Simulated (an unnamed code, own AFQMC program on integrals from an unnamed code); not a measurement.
# TiN (quartet): AFQMC on the coupled-cluster ladder, def2-TZVP

Aim: compute TiN (quartet) with auxiliary-field quantum Monte Carlo on the same integrals as coupled cluster, and set the energies side by side.

The runs use the unnamed code, Gaussian basis, and an in-house AFQMC program on its integrals; all values are calculated; def2-TZVP, frozen cores.

The runs, in order: PBE (unrestricted); CCSD(T) on UHF; r2SCAN (unrestricted); PBE0 (unrestricted); B3LYP (unrestricted); CCSDT(Q) on UHF; wB97M-V (unrestricted); B2PLYP (unrestricted); CCSD(T) on UHF; CCSD(T) on UHF; Phaseless AFQMC, CISD trial on UHF; Phaseless AFQMC, single-determinant trial on UHF; Free-projection AFQMC, CISD trial on UHF.

2 further runs of the same task are left out: 2 that didn't finish.

## 1. The system

The geometry is a PBE0/def2-TZVP stationary point (not a proven minimum) of the parent state, kept for this charge and spin.

2 atoms, charge 0, spin multiplicity 4.

Atoms are counted from 1 here; the program's logs count them from 0.

Bond lengths: Ti1–N2 1.543 Å.

As a file:

| atom | x (Å) | y (Å) | z (Å) |
| --- | --- | --- | --- |
| Ti1 | 0.0000 | 0.0000 | 0.0000 |
| N2 | 0.0000 | 0.0000 | 1.5425 |

## 2. PBE (unrestricted)

in.yaml

```yaml
crystal:
  periodic: [false, false, false]
  atoms:
    - {symbol: Ti, position_ang: [0.000000, 0.000000, 0.000000]}
    - {symbol: N, position_ang: [0.000000, 0.000000, 1.542510]}
basis:
  gaussian: {orbitals: def2-TZVP}
magnetization: {spin_polarized: true, initial_magnetization: 3}
hamiltonian: {xc: {name: PBE}}
output: {orbitals: {seedname: orbitals}}
```

Run with:

```console
dft run in.yaml --threads 1 --pin off --events-out ev --progress --plain --max-ram 5632MiB --backend cpu
```

What it wrote:

```text
Functional definition: PBE
  name "PBE"
  cite "Perdew, Burke & Ernzerhof, Phys. Rev. Lett. 77, 3865 (1996) doi:10.1103/PhysRevLett.77.3865"
  parent pbe
  parameter kappa = 0.804
  parameter beta = 0.06672455060314922
  exchange = pbe_x(kappa = kappa, mu = beta*pi^2/3)
  correlation = pbe_c(beta = beta)
568 factors; their error is unknown
mean field evaluation 1: about -24582.2394 eV, gradient 4.9e1 eV
mean field evaluation 2: about -24517.3292 eV, gradient 1.2e2 eV
mean field evaluation 4: about -24575.7924 eV, gradient 7.2e1 eV
mean field evaluation 8: about -24593.5363 eV, gradient 1.1e-1 eV
mean field evaluation 16: about -24593.5349 eV, gradient 1.4e-4 eV
mean field evaluation 32: about -24593.4987 eV, gradient 2.4e0 eV
mean field evaluation 64: about -24592.9625 eV, gradient 7.5e-1 eV
mean field evaluation 96: about -24593.5352 eV, gradient 3.6e-2 eV
mean field -24593.53487757 eV, -903.7957366542 hartree, gradient 1.3e-5 eV, S^2 3.754196; 12 other end points of the search recorded, 0 dependent functions left out
reference -24593.53492017 eV, -903.7957382196 hartree; 16, 13 occupied and 60, 63 virtual orbitals, 568 factors
Total energy: -24593.53492017 eV, -903.7957382196 hartree
```

Wall time 10 s (1 thread of AMD EPYC 7R13 (Zen 3), shared host); peak memory 1.7 GiB.

From the report: ⟨S²⟩ of the determinant 3.754 (pure quartet: 3.75).

## 3. CCSD(T) on UHF

in.yaml: that of step 2 with these lines changed.

```diff
@@ -8,3 +8,2 @@
 magnetization: {spin_polarized: true, initial_magnetization: 3}
-hamiltonian: {xc: {name: PBE}}
-output: {orbitals: {seedname: orbitals}}
+correlation: {method: ccsd_t, electrons: outside_noble_gas, hamiltonian_folder: ham}
```

Run with:

```console
dft run in.yaml --threads 1 --pin off --events-out ev --progress --plain --max-ram 16896MiB --backend cuda --devices 0, --max-vram 18GiB
```

What it wrote (excerpt; [...] marks lines left out):

```text
Functional definition: HF
  name "HF"
  cite "Fock, Z. Phys. 61, 126 (1930) doi:10.1007/BF01340294"
  parent pbe
[...]
601 factors; integrals over basis functions are off by at most 9.9e-4 eV
[...]
mean field -24565.20205199 eV, -902.7545245188 hartree, gradient 2.4e-6 eV, S^2 3.768658; 34 other end points of the search recorded, 0 dependent functions left out
determinant -24565.20205199 eV, -902.7545245188 hartree, with singles and doubles -24572.39142569 eV, -903.0187291289 hartree
determinant -24564.64122594 eV, -902.7339145416 hartree, with singles and doubles -24571.78743193 eV, -902.9965327676 hartree
determinant -24564.63930057 eV, -902.7338437854 hartree, with singles and doubles -24571.78313085 eV, -902.9963747059 hartree
determinant -24563.49437513 eV, -902.6917685517 hartree, with singles and doubles -24570.74866354 eV, -902.9583587334 hartree
[...]
determinant -24562.01098344 eV, -902.6372549125 hartree, with singles and doubles -24568.19112636 eV, -902.8643709757 hartree
determinant -24561.71488307 eV, -902.6263734244 hartree, with singles and doubles -24568.91832628 eV, -902.8910950797 hartree
determinant -24561.71399447 eV, -902.6263407690 hartree, with singles and doubles -24568.83253835 eV, -902.8879424316 hartree
10 core orbitals not correlated: weight in the atoms' cores, before any rotation towards them, 0.979 or more for the frozen orbitals, at most 0.014 for the correlated occupied ones
reference -24565.20205199 eV, -902.7545245188 hartree; 6, 3 occupied and 60, 63 virtual orbitals, 601 factors
second order -7.10284369 eV of doubles, -0.00000000 eV of singles
cycle   1  -7.13105372 eV  change   -5.2e-1 eV  update   2.5e-2
[...]
cycle  11  -7.16816009 eV  change   -6.1e-6 eV  update   9.5e-6
perturbative correction -0.56487993 eV, -0.0207589545 hartree
Total energy: -24572.93509202 eV, -903.0387084980 hartree
```

Wall time 19 s (1 × NVIDIA H100 80GB HBM3 with 1 thread of AMD EPYC 7R13 (Zen 3), shared host); peak host memory 1.7 GiB.

From the report: ⟨S²⟩ of the determinant 3.769 (pure quartet: 3.75); correlation -7.7330 eV; T1 0.041; largest double amplitude 0.07.

This run also writes the integrals to the folder ham.

## 4. r2SCAN (unrestricted)

in.yaml: that of step 3 with these lines changed.

```diff
@@ -8,2 +8,2 @@
 magnetization: {spin_polarized: true, initial_magnetization: 3}
-correlation: {method: ccsd_t, electrons: outside_noble_gas, hamiltonian_folder: ham}
+hamiltonian: {xc: {name: r2SCAN}}
```

Run with:

```console
dft run in.yaml --threads 1 --pin off --events-out ev --progress --plain --max-ram 5632MiB --backend cpu
```

What it wrote:

```text
Functional definition: r2SCAN
  name "r2SCAN"
  cite "Furness, Kaplan, Ning, Perdew & Sun, J. Phys. Chem. Lett. 11, 8208 (2020) doi:10.1021/acs.jpclett.0c02405"
  cite "Furness, Kaplan, Ning, Perdew & Sun, J. Phys. Chem. Lett. 11, 9248 (2020) doi:10.1021/acs.jpclett.0c03077"
  parent r2scan
  parameter k0 = 0.174
  parameter k1 = 0.065
  parameter a1 = 4.9479
  exchange = r2scan_x(k0 = k0, k1 = k1, a1 = a1)
  correlation = r2scan_c
568 factors; their error is unknown
mean field evaluation 1: about -24589.5426 eV, gradient 4.6e1 eV
mean field evaluation 2: about -24547.2201 eV, gradient 9.6e1 eV
mean field evaluation 4: about -24593.6213 eV, gradient 4.1e1 eV
mean field evaluation 8: about -24599.6148 eV, gradient 2.3e-1 eV
mean field evaluation 16: about -24599.6138 eV, gradient 2.0e-4 eV
mean field evaluation 32: about -24599.6138 eV, gradient 1.5e-2 eV
mean field -24599.61378858 eV, -904.0191325132 hartree, gradient 1.8e-5 eV, S^2 3.758255; 5 other end points of the search recorded, 0 dependent functions left out
reference -24599.61381116 eV, -904.0191333430 hartree; 16, 13 occupied and 60, 63 virtual orbitals, 568 factors
Total energy: -24599.61381116 eV, -904.0191333430 hartree
```

It took 9.5 s on 1 thread of AMD EPYC 7R13 (Zen 3), shared host; peak memory 1.7 GiB.

From the report: ⟨S²⟩ of the determinant 3.758 (pure quartet: 3.75).

## 5. PBE0 (unrestricted)

in.yaml: that of step 4 with these lines changed.

```diff
@@ -8,2 +8,3 @@
 magnetization: {spin_polarized: true, initial_magnetization: 3}
-hamiltonian: {xc: {name: r2SCAN}}
+hamiltonian: {xc: {name: PBE0}}
+output: {orbitals: {seedname: orbitals}}
```

The command is unchanged.

What it wrote:

```text
Functional definition: PBE0
  name "PBE0"
  cite "Adamo & Barone, J. Chem. Phys. 110, 6158 (1999) doi:10.1063/1.478522"
  cite "Perdew, Burke & Ernzerhof, Phys. Rev. Lett. 77, 3865 (1996) doi:10.1103/PhysRevLett.77.3865"
  parent pbe
  parameter a = 0.25
  parameter kappa = 0.804
  parameter beta = 0.06672455060314922
  exchange = (1 - a)*pbe_x(kappa = kappa, mu = beta*pi^2/3) + a*exact_x
  correlation = pbe_c(beta = beta)
621 factors; their error is unknown
mean field evaluation 1: about -24587.7784 eV, gradient 3.7e1 eV
mean field evaluation 2: about -24569.1127 eV, gradient 7.4e1 eV
mean field evaluation 4: about -24593.6346 eV, gradient 3.9e0 eV
mean field evaluation 8: about -24593.7236 eV, gradient 7.2e-2 eV
mean field evaluation 16: about -24593.8576 eV, gradient 9.2e-5 eV
mean field -24593.85760343 eV, -903.8075966106 hartree, gradient 1.3e-5 eV, S^2 3.756521; 3 other end points of the search recorded, 0 dependent functions left out
reference -24593.85763565 eV, -903.8075977947 hartree; 16, 13 occupied and 60, 63 virtual orbitals, 621 factors
Total energy: -24593.85763565 eV, -903.8075977947 hartree
```

It took 2.9 s on 1 thread of AMD EPYC 7R13 (Zen 3), shared host; peak memory 1.7 GiB.

From the report: ⟨S²⟩ of the determinant 3.757 (pure quartet: 3.75).

## 6. B3LYP (unrestricted)

in.yaml: that of step 5 with these lines changed.

```diff
@@ -8,3 +8,2 @@
 magnetization: {spin_polarized: true, initial_magnetization: 3}
-hamiltonian: {xc: {name: PBE0}}
-output: {orbitals: {seedname: orbitals}}
+hamiltonian: {xc: {name: B3LYP}}
```

Launched as before.

What it wrote (excerpt; [...] marks lines left out):

```text
Functional definition: B3LYP
  name "B3LYP"
  cite "Stephens, Devlin, Chabalowski & Frisch, J. Phys. Chem. 98, 11623 (1994) doi:10.1021/j100096a001"
  cite "Becke, Phys. Rev. A 38, 3098 (1988) doi:10.1103/PhysRevA.38.3098"
  cite "Lee, Yang & Parr, Phys. Rev. B 37, 785 (1988) doi:10.1103/PhysRevB.37.785"
  cite "Vosko, Wilk & Nusair, Can. J. Phys. 58, 1200 (1980) doi:10.1139/p80-159"
[...]
618 factors; their error is unknown
[...]
mean field -24601.49511648 eV, -904.0882700383 hartree, gradient 1.8e-5 eV, S^2 3.754393; 2 other end points of the search recorded, 0 dependent functions left out
reference -24601.49529731 eV, -904.0882766839 hartree; 16, 13 occupied and 60, 63 virtual orbitals, 618 factors
Total energy: -24601.49529731 eV, -904.0882766839 hartree
```

Wall time 3 s (1 thread of AMD EPYC 7R13 (Zen 3), shared host); peak memory 1.7 GiB.

From the report: ⟨S²⟩ of the determinant 3.754 (pure quartet: 3.75).

## 7. CCSDT(Q) on UHF

in.yaml: that of step 6 with these lines changed.

```diff
@@ -8,2 +8,2 @@
 magnetization: {spin_polarized: true, initial_magnetization: 3}
-hamiltonian: {xc: {name: B3LYP}}
+correlation: {method: ccsdt_q, electrons: outside_noble_gas}
```

Run with:

```console
dft run in.yaml --threads 1 --pin off --events-out ev --progress --plain --max-ram 16896MiB --backend cuda --devices 0, --max-vram 18GiB
```

What it wrote (excerpt; [...] marks lines left out):

```text
Functional definition: HF
  name "HF"
  cite "Fock, Z. Phys. 61, 126 (1930) doi:10.1007/BF01340294"
  parent pbe
[...]
1061 factors; integrals over basis functions are off by at most 2.1e-7 eV
[...]
mean field -24565.20207087 eV, -902.7545252124 hartree, gradient 4.6e-6 eV, S^2 3.768658; 32 other end points of the search recorded, 0 dependent functions left out
determinant -24565.20207087 eV, -902.7545252124 hartree, with singles and doubles -24572.39157143 eV, -903.0187344847 hartree
determinant -24564.64124412 eV, -902.7339152095 hartree, with singles and doubles -24571.78704554 eV, -902.9965185681 hartree
determinant -24564.63931872 eV, -902.7338444526 hartree, with singles and doubles -24571.78447281 eV, -902.9964240219 hartree
determinant -24563.49439550 eV, -902.6917693001 hartree, with singles and doubles -24570.74945899 eV, -902.9583879658 hartree
[...]
determinant -24562.01350124 eV, -902.6373474400 hartree, with singles and doubles -24567.74823638 eV, -902.8480950690 hartree
determinant -24561.71490330 eV, -902.6263741679 hartree, with singles and doubles -24568.91649561 eV, -902.8910278039 hartree
determinant -24561.71401516 eV, -902.6263415294 hartree, with singles and doubles -24568.83394120 eV, -902.8879939852 hartree
10 core orbitals not correlated: weight in the atoms' cores, before any rotation towards them, 0.979 or more for the frozen orbitals, at most 0.014 for the correlated occupied ones
reference -24565.20207087 eV, -902.7545252124 hartree; 6, 3 occupied and 60, 63 virtual orbitals, 1061 factors
second order -7.10284579 eV of doubles, -0.00000000 eV of singles
cycle   1  -6.62399964 eV  change    4.8e-1 eV  update   1.7e-1
[...]
cycle  26  -7.74512949 eV  change    1.0e-7 eV  update   7.4e-7
perturbative correction -0.03677920 eV, -0.0013516105 hartree
Total energy: -24572.98397955 eV, -903.0405050818 hartree
```

Wall time 23 s (1 × NVIDIA H100 80GB HBM3 with 1 thread of AMD EPYC 7R13 (Zen 3), shared host); peak host memory 1.7 GiB.

From the report: ⟨S²⟩ of the determinant 3.769 (pure quartet: 3.75); correlation -7.7819 eV; T1 0.043; largest double amplitude 0.08.

## 8. wB97M-V (unrestricted)

in.yaml: that of step 7 with these lines changed.

```diff
@@ -8,2 +8,3 @@
 magnetization: {spin_polarized: true, initial_magnetization: 3}
-correlation: {method: ccsdt_q, electrons: outside_noble_gas}
+hamiltonian: {xc: {name: wB97M-V}}
+output: {orbitals: {seedname: orbitals}}
```

Run with:

```console
dft run in.yaml --threads 1 --pin off --events-out ev --progress --plain --max-ram 5632MiB --backend cpu
```

What it wrote (excerpt; [...] marks lines left out):

```text
Functional definition: wB97M-V
  name "wB97M-V"
  cite "Mardirossian & Head-Gordon, J. Chem. Phys. 144, 214110 (2016) doi:10.1063/1.4952647"
  cite "Becke, J. Chem. Phys. 107, 8554 (1997) doi:10.1063/1.475007"
  cite "Vydrov & Van Voorhis, J. Chem. Phys. 133, 244103 (2010) doi:10.1063/1.3521275"
  # Of w^i u^j: cxij and so on, Table III.
[...]
  gx(w, u) = 1 - cx + cx01*u + cx10*w
  gss(w, u) = css00 + css04*u^4 + css10*w + css20*w^2 + css43*w^4*u^3
  gos(w, u) = cos00 + cos10*w + (cos20 + cos21*u)*w^2 + (cos60 + cos61*u)*w^6
[...]
      + integral(e_c_pw_mod_opposite_spin*gos(b97_w_opposite, b97_u_opposite)) + vv10(b, c)
606 factors; their error is unknown
121 factors; integrals over basis functions are off by at most 2.9e-4 eV
[...]
mean field -24598.78796973 eV, -903.9887842302 hartree, gradient 4.7e-6 eV, S^2 3.754162; 2 other end points of the search recorded, 0 dependent functions left out
reference -24598.78800749 eV, -903.9887856178 hartree; 16, 13 occupied and 60, 63 virtual orbitals, 606 factors
Total energy: -24598.78800749 eV, -903.9887856178 hartree
```

It took 18 s on 1 thread of AMD EPYC 7R13 (Zen 3), shared host; peak memory 1.7 GiB.

From the report: ⟨S²⟩ of the determinant 3.754 (pure quartet: 3.75).

## 9. B2PLYP (unrestricted)

in.yaml: that of step 8 with these lines changed.

```diff
@@ -8,3 +8,3 @@
 magnetization: {spin_polarized: true, initial_magnetization: 3}
-hamiltonian: {xc: {name: wB97M-V}}
-output: {orbitals: {seedname: orbitals}}
+hamiltonian: {xc: {name: B2PLYP}}
+correlation: {electrons: outside_noble_gas}
```

Launched as before.

What it wrote (excerpt; [...] marks lines left out):

```text
Functional definition: B2PLYP
  name "B2PLYP"
  cite "Grimme, J. Chem. Phys. 124, 034108 (2006) doi:10.1063/1.2148954"
  cite "Becke, Phys. Rev. A 38, 3098 (1988) doi:10.1103/PhysRevA.38.3098"
  cite "Lee, Yang & Parr, Phys. Rev. B 37, 785 (1988) doi:10.1103/PhysRevB.37.785"
[...]
601 factors; integrals over basis functions are off by at most 9.9e-4 eV
[...]
mean field -24590.42526269 eV, -903.6814604151 hartree, gradient 8.6e-6 eV, S^2 3.758765; 4 other end points of the search recorded, 0 dependent functions left out
10 core orbitals not correlated: weight in the atoms' cores, before any rotation towards them, 0.981 or more for the frozen orbitals, at most 0.013 for the correlated occupied ones
reference -24590.42537524 eV, -903.6814645511 hartree; 6, 3 occupied and 60, 63 virtual orbitals, 601 factors
second order -9.86292820 eV of doubles, -0.00000000 eV of singles
Total energy: -24593.08836585 eV, -903.7793276511 hartree
```

It took 4.5 s on 1 thread of AMD EPYC 7R13 (Zen 3), shared host; peak memory 1.7 GiB.

From the report: ⟨S²⟩ of the determinant 3.759 (pure quartet: 3.75).

## 10. CCSD(T) on UHF

in.yaml

```yaml
crystal:
  periodic: [false, false, false]
  atoms:
    - {symbol: Ti, position_ang: [0.000000, 0.000000, 0.000000]}
    - {symbol: N, position_ang: [0.000000, 0.000000, 1.542510]}
basis:
  gaussian: {orbitals: def2-TZVPP}
magnetization: {spin_polarized: true, initial_magnetization: 3}
correlation: {method: ccsd_t, electrons: outside_noble_gas}
```

Run with:

```console
dft run in.yaml --threads 1 --pin off --events-out ev --progress --plain --max-ram 16896MiB --backend cuda --devices 0, --max-vram 18GiB
```

What it wrote (excerpt; [...] marks lines left out):

```text
Functional definition: HF
  name "HF"
  cite "Fock, Z. Phys. 61, 126 (1930) doi:10.1007/BF01340294"
  parent pbe
[...]
642 factors; integrals over basis functions are off by at most 7.1e-4 eV
[...]
mean field -24565.35289060 eV, -902.7600677354 hartree, gradient 2.8e-6 eV, S^2 3.768475; 24 other end points of the search recorded, 0 dependent functions left out
determinant -24565.35289060 eV, -902.7600677354 hartree, with singles and doubles -24572.68236569 eV, -903.0294209768 hartree
determinant -24564.80322432 eV, -902.7398678720 hartree, with singles and doubles -24572.08767190 eV, -903.0075663831 hartree
determinant -24564.80148893 eV, -902.7398040976 hartree, with singles and doubles -24572.08202368 eV, -903.0073588150 hartree
determinant -24563.65182760 eV, -902.6975548232 hartree, with singles and doubles -24571.12716075 eV, -902.9722682492 hartree
[...]
determinant -24562.62544647 eV, -902.6598360123 hartree, with singles and doubles -24570.00050337 eV, -902.9308643544 hartree
determinant -24562.00203315 eV, -902.6369259954 hartree, with singles and doubles -24569.30404676 eV, -902.9052700460 hartree
determinant -24561.78505164 eV, -902.6289520720 hartree, with singles and doubles -24569.29325536 eV, -902.9048734692 hartree
10 core orbitals not correlated: weight in the atoms' cores, before any rotation towards them, 0.979 or more for the frozen orbitals, at most 0.015 for the correlated occupied ones
reference -24565.35289060 eV, -902.7600677354 hartree; 6, 3 occupied and 79, 82 virtual orbitals, 642 factors
second order -7.23914831 eV of doubles, -0.00000000 eV of singles
cycle   1  -7.25476153 eV  change   -5.9e-1 eV  update   2.7e-2
[...]
cycle  11  -7.30357690 eV  change   -9.4e-6 eV  update   1.0e-5
perturbative correction -0.58305744 eV, -0.0214269657 hartree
Total energy: -24573.23952494 eV, -903.0498962016 hartree
```

Wall time 16 s (1 × NVIDIA H100 80GB HBM3 with 1 thread of AMD EPYC 7R13 (Zen 3), shared host); peak host memory 1.7 GiB.

From the report: ⟨S²⟩ of the determinant 3.768 (pure quartet: 3.75); correlation -7.8866 eV; T1 0.043; largest double amplitude 0.06.

## 11. CCSD(T) on UHF

in.yaml: that of step 10 with these lines changed.

```diff
@@ -6,3 +6,3 @@
 basis:
-  gaussian: {orbitals: def2-TZVPP}
+  gaussian: {orbitals: "def2-QZVPP.json"}
 magnetization: {spin_polarized: true, initial_magnetization: 3}
```

Launched as before.

What it wrote (excerpt; [...] marks lines left out):

```text
Functional definition: HF
  name "HF"
  cite "Fock, Z. Phys. 61, 126 (1930) doi:10.1007/BF01340294"
  parent pbe
[...]
986 factors; integrals over basis functions are off by at most 9.7e-4 eV
[...]
mean field -24565.85211687 eV, -902.7784139625 hartree, gradient 1.9e-6 eV, S^2 3.768847; 21 other end points of the search recorded, 0 dependent functions left out
determinant -24565.85211687 eV, -902.7784139625 hartree, with singles and doubles -24573.58623976 eV, -903.0626377361 hartree
determinant -24565.30155219 eV, -902.7581810836 hartree, with singles and doubles -24572.98889754 eV, -903.0406858145 hartree
determinant -24563.90405441 eV, -902.7068239874 hartree, with singles and doubles -24571.71558178 eV, -902.9938923234 hartree
determinant -24563.31095119 eV, -902.6850278461 hartree, with singles and doubles -24571.06949737 eV, -902.9701491591 hartree
[...]
determinant -24562.62790888 eV, -902.6599265042 hartree, with singles and doubles -24568.70682059 eV, -902.8833223889 hartree
determinant -24562.58568144 eV, -902.6583746743 hartree, with singles and doubles -24568.71014422 eV, -902.8834445301 hartree
determinant -24562.29133785 eV, -902.6475577468 hartree, with singles and doubles -24570.24214596 eV, -902.9397445558 hartree
10 core orbitals not correlated: weight in the atoms' cores, before any rotation towards them, 0.978 or more for the frozen orbitals, at most 0.015 for the correlated occupied ones
reference -24565.85211687 eV, -902.7784139625 hartree; 6, 3 occupied and 134, 137 virtual orbitals, 986 factors
second order -7.65577589 eV of doubles, -0.00000000 eV of singles
cycle   1  -7.58287224 eV  change   -6.1e-1 eV  update   2.9e-2
[...]
cycle  19  -7.64426961 eV  change   -6.0e-6 eV  update   5.1e-6
perturbative correction -0.61690001 eV, -0.0226706571 hartree
Total energy: -24574.11328649 eV, -903.0820063461 hartree
```

Wall time 22 s (1 × NVIDIA H100 80GB HBM3 with 1 thread of AMD EPYC 7R13 (Zen 3), shared host); peak host memory 1.7 GiB.

From the report: ⟨S²⟩ of the determinant 3.769 (pure quartet: 3.75); correlation -8.2612 eV; T1 0.043; largest double amplitude 0.06.

(Part 1 of 2 ends here.)
